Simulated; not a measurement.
# Ta: a test of stability by relaxation

Aim: for Ta, break the symmetry and see whether a relaxation comes back and disturb the structure and relax it again.

Method: DFT r2SCAN, scalar-relativistic, plane waves, PAW.

2 further runs of the same task are left out: 2 set aside as unsound or not needed.

**1. The system as given**

It takes space group Fm-3m (No. 225, cubic). Conventional cell: a = 4.208 Å, b = 4.208 Å, c = 4.208 Å, α = 90.00°, β = 90.00°, γ = 90.00°. Ta (site symmetry m-3m) has 12 Ta at 2.98 Å in its first shell of neighbours.

Structure file:

```
CELL_PARAMETERS angstrom
0.00000 -2.10393 -2.10393
-2.10393 0.00000 -2.10393
2.10393 2.10393 -4.20786
ATOMIC_POSITIONS crystal
Ta 0.50000 0.50000 0.50000
Ta 0.00000 0.00000 0.00000
```

It is built from the cell relaxed beforehand with the same method (18.63 Å³/atom).

**2. The reference cell**

The cell is repeated 2 times, 2 atoms in all. The reference gives a free energy of -19888.1662 eV, pressure -0.04 GPa, largest force 0.000 eV/Å and gap on the mesh none (metal). It was computed beforehand with the settings of the runs below.

**3. The disturbance**

All atoms moved at random, sigma 0.02 Å a component. Displacements in the unstrained cell, with the mean shift removed:

| atom | ux (Å) | uy (Å) | uz (Å) |
| --- | --- | --- | --- |
| Ta1 | -0.030 | 0.010 | -0.022 |
| Ta2 | 0.030 | -0.010 | 0.022 |

**4. The disturbed cell, one point**

input.yaml reads:

```yaml
crystal:
  lattice:
    - [0.0, -2.1039285557, -2.1039285557]
    - [-2.1039285557, 0.0, -2.1039285557]
    - [2.1039285557, 2.1039285557, -4.2078571113]
  atoms:
    - { symbol: Ta, position: [0.4955607351, 0.5144486511, 0.5002751751] }
    - { symbol: Ta, position: [0.0044392649, -0.0144486511, -0.0002751751] }
basis:
  ecutwfc: 500
kpoints:
  mp_grid: { grid: [12, 12, 14] }
hamiltonian:
  xc: r2scan
scf:
  occupations: { method: gaussian, width: 0.15 }
output:
  forces: true
  stress: true
  eigenvalues: true
```

Command:

```
$ dft run input.yaml --threads 2 --pin off --max-ram 5120MiB --backend cpu --events-out ev --progress --plain --runs-dir out
```

What it wrote, shortened:

```text
Warning: RAYON_NUM_THREADS=2 ignored (pool sized by the plan → 2); use --threads N
[...]
Pseudopotentials: kind: paw
Pseudopotential: Ta, paw, valence charge 13, recommended cutoff 500 eV (meta_gga), Ta.paw
Functional definition: r2SCAN
[...]
Crystal: 2 atoms, lattice volume = 37.252 Å³
Basis set: ecut = 500 eV, 935 PW (Γ), exchange–correlation on 96×96×160 points (64 copies of the dense FFT grid, shifted against one another)
Bands: 17, of which v1, the nominal top of the filled ones, is band 13 counted from 1 (12 counted from 0)
Symmetry: 2 space group operations
Space group: P-1 (ITA 2), of the structure as read, at distance tolerance 3.3e-5 Å
k-points: 1012 of 2016
[...]
SCF iter   1: F=—  HF=-19888.125336 eV  |F-HF|=—  |Δ(HF+E_count)|=         —  Δρ=6.69e-3  dr2=4.98e-3  dr2_τ=3.21e-2  ethr=1.77e-3  ⟨swp⟩=5.1  Hψ=82402  notcnv=0
[...]
SCF iter   7: F=-19888.164154 eV  HF=-19888.164154 eV  |F-HF|=1.11e-8  |Δ(HF+E_count)|=   1.02e-7  Δρ=7.94e-6  dr2=1.10e-8  dr2_τ=1.49e-9  ethr=3.85e-10  ⟨swp⟩=3.0  Hψ=68974  notcnv=0
[...]
SCF converged after 7 iterations
Free energy (F): -19888.164154 eV
[...]
E sigma→0 (E₀):  -19888.152255 eV
Entropy (-TS):   -0.023797 eV (-11.898 meV/atom)
Fermi energy:    18.177656 eV
[...]
--- Forces (eV/Å), atoms counted from 1 ---
  atom   1  Ta     0.01974567    -0.03132615     0.04785244
  atom   2  Ta    -0.01974567     0.03132615    -0.04785244
[...]
--- Stress (GPa, compression-positive) ---
       -0.198537      -0.097466       0.196731
       -0.097465       0.124798      -0.017826
        0.196731      -0.017826      -0.025026
  P = ⅓ Tr σ = -0.0329 GPa (-0.329 kbar)
--- Band table (eV; the first three rows and the last of 1012) ---
  k-point 0: bands = ["-51.2315", "-51.1303", "-17.6436", "-16.6843", "-16.6834", "-16.5419", "-16.5402", "-16.5389", "9.6194", "13.3379", "18.5265", "18.5341", "18.6746", "18.6933", "18.7041", "18.7315", "21.9652"]
[...]
```

It took 31 s on 2 threads of Intel Xeon at 2.70GHz, shared host; peak memory 0.97 GiB.

**5. Relaxing from there**

input.yaml: that of step 4 with these lines changed.

```diff
@@ -20 +20,5 @@
   eigenvalues: true
+relax:
+  adjacent_minimum: "off"
+  f_tol: 0.01
+  max_steps: 80
```

Command:

```
$ dft run input.yaml --threads 2 --pin off --max-ram 5120MiB --backend cpu --events-out ev --progress --plain --runs-dir out
```

What it wrote, shortened:

```text
Warning: output.stress: scf.convergence.dr2_threshold = 1e-7 eV (the SCF's general default) is looser than the 2e-10 eV advised for a printed stress (1e-10 eV for each atom of the cell: 2). What an SCF threshold leaves in a stress goes as its square root, and in the free energy as the [...]
Warning: RAYON_NUM_THREADS=2 ignored (pool sized by the plan → 2); use --threads N
[...]
[... 3 set-up lines as earlier in the session ...]
[...]
Crystal: 2 atoms, lattice volume = 37.252 Å³
Basis set: ecut = 500 eV, 935 PW (Γ), exchange–correlation on 96×96×160 points (64 copies of the dense FFT grid, shifted against one another)
Bands: 17, of which v1, the nominal top of the filled ones, is band 13 counted from 1 (12 counted from 0)
[... 2 set-up lines as earlier in the session ...]
k-points: 1012 of 2016
[...]
SCF converged after 2 iterations
Free energy (F): -19888.166158 eV
[...]
E sigma→0 (E₀):  -19888.154404 eV
Entropy (-TS):   -0.023508 eV (-11.754 meV/atom)
Fermi energy:    18.176632 eV
[...]
--- Forces (eV/Å), atoms counted from 1 ---
  atom   1  Ta     0.00129005    -0.00040273     0.00032543
  atom   2  Ta    -0.00129005     0.00040273    -0.00032543
[...]
--- Stress (GPa, compression-positive) ---
       -0.040668      -0.189975       0.194278
       -0.189975      -0.040472       0.194149
        0.194278       0.194149      -0.028871
  P = ⅓ Tr σ = -0.0367 GPa (-0.367 kbar)
--- Band table (eV; the first three rows and the last of 1012) ---
  k-point 0: bands = ["-51.2316", "-51.1309", "-17.6398", "-16.6850", "-16.6849", "-16.5412", "-16.5406", "-16.5405", "9.6187", "13.3351", "18.5240", "18.5241", "18.6969", "18.6969", "18.6977", "18.7045", "21.9830"]
[...]
--- Relaxed structure (4 steps of the walk, 4 accepted, 0 SCFs on fresh bases) ---
  F+E_penalty+E_count = -19888.16615833 eV   max|allowed force component| = 1.242e-3 eV/Å
  atoms:
    - { symbol: Ta, position: [0.499786565163558, 0.5003913320741997, 0.4999973429628007] }
    - { symbol: Ta, position: [0.00021343483644195523, -0.0003913320741996777, 2.6570371992056487e-6] }
```

Run time: 2 min. Hardware: 2 threads of Intel Xeon at 2.70GHz, shared host; peak memory 1 GiB.

The steps of the relaxation:

```
step  energy from step 1 (eV/cell)  largest force component (eV/Å)
   1                        0.0000                          0.0476
   2                       -0.0012                          0.0819
   3                       -0.0020                          0.0013
   4                       -0.0020                          0.0012
```

Step 1 is the start.

**6. The reference: the undisturbed cell on the scan's mesh**

input.yaml reads:

```yaml
crystal:
  lattice:
    - [0.0, 2.1039285557, 2.1039285557]
    - [2.1039285557, 0.0, 2.1039285557]
    - [2.1039285557, 2.1039285557, 0.0]
  atoms:
    - { symbol: Ta, position: [0.0, 0.0, 0.0] }
basis:
  ecutwfc: 500
kpoints:
  mp_grid: { grid: [14, 14, 14] }
hamiltonian:
  xc: r2scan
scf:
  occupations: { method: gaussian, width: 0.15 }
output:
  forces: true
  stress: true
  eigenvalues: true
  write_density: true
  write_potential: true
  elf: true
  volumetric_format: npy
```

Command:

```
$ dft run input.yaml --threads 2 --pin off --max-ram 5120MiB --backend cpu --events-out ev --progress --plain --runs-dir out
```

What it wrote, shortened:

```text
Warning: RAYON_NUM_THREADS=2 ignored (pool sized by the plan → 2); use --threads N
[...]
[... 3 set-up lines as earlier in the session ...]
[...]
Crystal: 1 atoms, lattice volume = 18.626 Å³
Basis set: ecut = 500 eV, 459 PW (Γ), exchange–correlation on 96×96×96 points (64 copies of the dense FFT grid, shifted against one another)
Bands: 11, of which v1, the nominal top of the filled ones, is band 7 counted from 1 (6 counted from 0)
Symmetry: 48 space group operations
Space group: Fm-3m (ITA 225), of the structure as read, at distance tolerance 2.7e-5 Å
k-points: 104 of 2744
[...]
SCF iter   1: F=—  HF=-9944.062033 eV  |F-HF|=—  |Δ(HF+E_count)|=         —  Δρ=6.82e-3  dr2=2.53e-3  dr2_τ=1.60e-2  ethr=1.77e-3  ⟨swp⟩=5.2  Hψ=6661  notcnv=0
[...]
SCF iter   6: F=-9944.081569 eV  HF=-9944.081569 eV  |F-HF|=1.28e-9  |Δ(HF+E_count)|=   5.34e-7  Δρ=6.65e-6  dr2=3.89e-9  dr2_τ=1.06e-10  ethr=7.69e-10  ⟨swp⟩=7.6  Hψ=6727  notcnv=0
[...]
SCF converged after 6 iterations
Free energy (F): -9944.081569 eV
[...]
E sigma→0 (E₀):  -9944.075861 eV
Entropy (-TS):   -0.011415 eV (-11.415 meV/atom)
Fermi energy:    18.201733 eV
[...]
--- Forces (eV/Å), atoms counted from 1 ---
  atom   1  Ta    -0.00000000    -0.00000000    -0.00000000
[...]
--- Stress (GPa, compression-positive) ---
       -0.044846      -0.000000      -0.000000
       -0.000000      -0.044846       0.000000
       -0.000000      -0.000000      -0.044846
  P = ⅓ Tr σ = -0.0448 GPa (-0.448 kbar)
--- Band table (eV; the first three rows and the last of 104) ---
  k-point 0: bands = ["-51.2299", "-16.5394", "-16.5394", "-16.5394", "9.6193", "18.6973", "18.6973", "18.6973", "21.9852", "21.9852", "30.8064"]
[...]
```

Run time: 2.5 s. Hardware: 2 threads of Intel Xeon at 2.70GHz, shared host; peak memory 0.38 GiB.

The maps below are laid out on this run's own conventional cell (a, b, c = 4.208, 4.208, 4.208 Å).

Density in a lattice plane of the grid's cell (edges 4.21 and 4.21 Å, at 0.000 of the third edge), which holds Ta.

Ten even steps from '0' (0.19 e/Å³) to '9' (4.40 e/Å³):
```
899842000000000000024899
998631000000000000013689
665310000000000000001356
221100000000000000000112
000000000000000000000000
000000000112221100000000
000000001356665310000000
000000013689998631000000
000000024899899842000000
000000025898689852000000
000000024899899842000000
000000013689998631000000
000000001356665310000000
000000000112221100000000
000000000000000000000000
221100000000000000000112
665310000000000000001356
998631000000000000013689
899842000000000000024899
689852000000000000025898
```
Columns run along the first of these edges and rows up along the second, over one cell in 24 and 20 even steps from the bottom left corner. Atoms in the plane (fractional): Ta at (0.00, 0.00), Ta at (0.50, 0.50).

ELF in the same plane.

Ten even steps from ' ' (0.00) to '@' (0.71):
```
::==%%@@%%++::::==**##%%%%%%##**==::::++%%@@##==
##%%@@@@##==::::==****######****==::::==##@@@@%%
@@@@@@##==--::--==++++======++++==--::--==##@@@@
****++--::::--====----::::::----====--::::--++**
::::::::----==----::::::::::::::----==----::::::
::::----====--::::--++******++--::::--====----::
====++++==--::--==##@@@@@@@@@@##==--::--==++++==
####****==::::==##@@@@%%##%%@@@@##==::::==****##
%%%%##**==::::++%%@@%%==::==##@@%%++::::==**##%%
%%%%##++--::::++%%@@**..  ..**@@%%++::::--++##%%
%%%%##**==::::++%%@@##==::==%%@@%%++::::==**##%%
####****==::::==##@@@@%%##%%@@@@##==::::==****##
====++++==--::--==##@@@@@@@@@@##==--::--==++++==
::::----====--::::--++******++--::::--====----::
::::::::----==----::::::::::::::----==----::::::
****++--::::--====----::::::----====--::::--++**
@@@@@@##==--::--==++++======++++==--::--==##@@@@
##%%@@@@##==::::==****######****==::::==##@@@@%%
::==##@@%%++::::==**##%%%%%%##**==::::++%%@@%%==
  ..**@@%%++::::--++##%%%%%%##++--::::++%%@@**..
```
Columns run along the first of these edges and rows up along the second, over one cell in 24 and 20 even steps from the bottom left corner. Atoms in the plane (fractional): Ta at (0.00, 0.00), Ta at (0.50, 0.50).

Both are smooth fields of the valence electrons: close to the nuclei they are not physical.

Maxima of ELF outside the ion cores: 0.69 between the atoms, 1.8 Å from Ta.

The reference gives a free energy of -9944.0816 eV, pressure -0.04 GPa, largest force 0.000 eV/Å and gap on the mesh none (metal).

**7. The disturbance**

Cell sheared at random, sigma 0.06. Displacements in the unstrained cell, with the mean shift removed:

```csv
atom,ux (Å),uy (Å),uz (Å)
Ta1,0.000,0.000,0.000
```

Strain (xx, yy, zz, yz, xz, xy; engineering shear): (-0.0141, -0.0202, 0.0343, 0.0756, 0.0791, -0.0106).

**8. Single point of the disturbed structure**

input.yaml reads:

```yaml
crystal:
  lattice:
    - [0.0720415267, 2.1409157512, 2.2555484792]
    - [2.1575227513, 0.0683199967, 2.2592700091]
    - [2.063134695, 2.0502492248, 0.1627080531]
  atoms:
    - { symbol: Ta, position: [0.0, 0.0, 0.0] }
basis:
  ecutwfc: 500
kpoints:
  mp_grid: { grid: [14, 14, 14] }
hamiltonian:
  xc: r2scan
scf:
  occupations: { method: gaussian, width: 0.15 }
output:
  forces: true
  stress: true
  eigenvalues: true
```

Command:

```
$ dft run input.yaml --threads 2 --pin off --max-ram 5120MiB --backend cpu --events-out ev --progress --plain --runs-dir out
```

What it wrote, shortened:

```text
Warning: RAYON_NUM_THREADS=2 ignored (pool sized by the plan → 2); use --threads N
[...]
[... 3 set-up lines as earlier in the session ...]
[...]
Crystal: 1 atoms, lattice volume = 18.554 Å³
Basis set: ecut = 500 eV, 477 PW (Γ), exchange–correlation on 96×96×96 points (64 copies of the dense FFT grid, shifted against one another)
Bands: 11, of which v1, the nominal top of the filled ones, is band 7 counted from 1 (6 counted from 0)
[... 1 set-up line as earlier in the session ...]
Space group: P-1 (ITA 2), of the structure as read, at distance tolerance 2.6e-5 Å
k-points: 1376 of 2744
[...]
SCF iter   1: F=—  HF=-9944.043424 eV  |F-HF|=—  |Δ(HF+E_count)|=         —  Δρ=7.45e-3  dr2=3.21e-3  dr2_τ=1.59e-2  ethr=1.77e-3  ⟨swp⟩=5.1  Hψ=88579  notcnv=0
[...]
SCF iter   6: F=-9944.062069 eV  HF=-9944.062069 eV  |F-HF|=7.05e-9  |Δ(HF+E_count)|=   1.28e-8  Δρ=1.11e-5  dr2=1.08e-8  dr2_τ=1.60e-9  ethr=7.69e-10  ⟨swp⟩=6.1  Hψ=72263  notcnv=0
[...]
SCF converged after 6 iterations
Free energy (F): -9944.062069 eV
[...]
E sigma→0 (E₀):  -9944.054693 eV
Entropy (-TS):   -0.014751 eV (-14.751 meV/atom)
Fermi energy:    18.212817 eV
[...]
--- Forces (eV/Å), atoms counted from 1 ---
  atom   1  Ta     0.00000000     0.00000000     0.00000000
[...]
--- Stress (GPa, compression-positive) ---
       -2.137226       1.181603      -3.110661
        1.181603      -3.383781      -3.136331
       -3.110661      -3.136330       5.724190
  P = ⅓ Tr σ = 0.0677 GPa (0.677 kbar)
--- Band table (eV; the first three rows and the last of 1376) ---
  k-point 0: bands = ["-51.0880", "-16.4844", "-16.4043", "-16.2724", "9.6947", "17.6576", "18.7531", "19.7927", "21.7645", "22.7532", "30.9215"]
[...]
```

Run time: 21 s. Hardware: 2 threads of Intel Xeon at 2.70GHz, shared host; peak memory 0.69 GiB.

(Continued in part 2 of 2.)
